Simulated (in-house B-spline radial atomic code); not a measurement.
# Ga³⁺: G0W0 and RPA against the share of exact exchange in the start

How do the highest level of Ga³⁺ and its G0W0 correction move as exact exchange is mixed into PBE?

Program: an in-house B-spline radial atomic code, version 1. Level of theory: RPA, second order, AC-SOSEX and G0W0 (contour deformation) on a scalar-relativistic mean field, all electrons; no spin-orbit coupling, Breit or QED terms, no two-electron picture change. These are calculated values, not measurements, unless marked.

## 1. The atom as given

| Property | Result |
| --- | --- |
| element | gallium (Z = 31) |
| charge | +3 |
| electrons | 28 |
| configuration | [Ar] 3d10 |
| Hamiltonian | scalar-relativistic (spin-free one-electron X2C), finite nucleus |
| shares of exact exchange | 0.00, 0.10, 0.20, 0.30, 0.40, 0.50, 0.60, 0.70, 0.80, 0.90, 1.00 |

Outer shells as boxes (Hund's rule):

Ga3+
```
[Ar] core
3d [↑↓][↑↓][↑↓][↑↓][↑↓]
```

## 2. Run with 0 % exact exchange

Input settings:

```ini
Z = 31
electrons = 28.0
configuration = [Ar] 3d10
hamiltonian = x2c
method = pbeh
lmax = 9
exact_exchange_fraction = 0.0
rms_radius = 3.9973
spin_polarised = False
box_radius = 14.14
intervals = 69
```

Run with:

```bash
python run_gw.py task.json out
```

The settings of every run stand in task.json; they run in order.

Further steps of the session: Run with 10 % exact exchange; Run with 20 % exact exchange; Run with 30 % exact exchange; Run with 40 % exact exchange; Run with 50 % exact exchange; Run with 60 % exact exchange; Run with 70 % exact exchange; Run with 80 % exact exchange; Run with 90 % exact exchange; Run with 100 % exact exchange.

Before running it: what results should come out? Wanted: highest level, mean field; highest level, G0W0; RPA correlation energy; RPA+SOSEX.

The runs gave:

| quantity | value |
| --- | --- |
| highest level, mean field (range over the runs) | -66.39 to -52.48 eV |
| highest level, G0W0 (range over the runs) | -63.56 to -63.28 eV |
| RPA correlation energy | -2.156 to -1.958 hartree |
| RPA+SOSEX | -1.4891 to -1.3505 hartree |
| measured ionisation energy (3d shell) | 63.241 eV (NIST Atomic Spectra Database, ionization energies) |
| G0W0 removal energy less that value | +0.0384 to +0.316 eV |

What this shows: G0W0 turns a spread of 13.9 eV among the starts into one of 0.28 eV, 2.0 % of it. Without exact exchange the level is bound too weakly, and G0W0 lowers it by 11 eV. The correction changes sign near 79 % exact exchange, where the start's level already equals its G0W0 level. The RPA energy is largest in size at 0 % exact exchange and smallest at 100 % exact exchange, 9.2 % apart; over the runs it loosely follows the gap of the start, as smaller excitation energies give more correlation. Against the measured ionisation energy, 63.241 eV, G0W0 is nearest at 100 % exact exchange (+0.038 eV) and farthest at 30 % exact exchange (+0.32 eV). Without spin-orbit coupling the level is the average over j, while the tabulated threshold takes the electron from j = 5/2, which is bound less; that pushes the computed values up by a part of the shell's splitting.

**Sources of the measured values.**

NIST Atomic Spectra Database, ionization energies reports: ionisation energy of Ga³⁺ 63.241 ± 0.009 eV.

Time and hardware: 11 timed runs behind this took 1.7 to 1.9 s of wall time each (median 1.8 s), on one thread (processor not recorded).
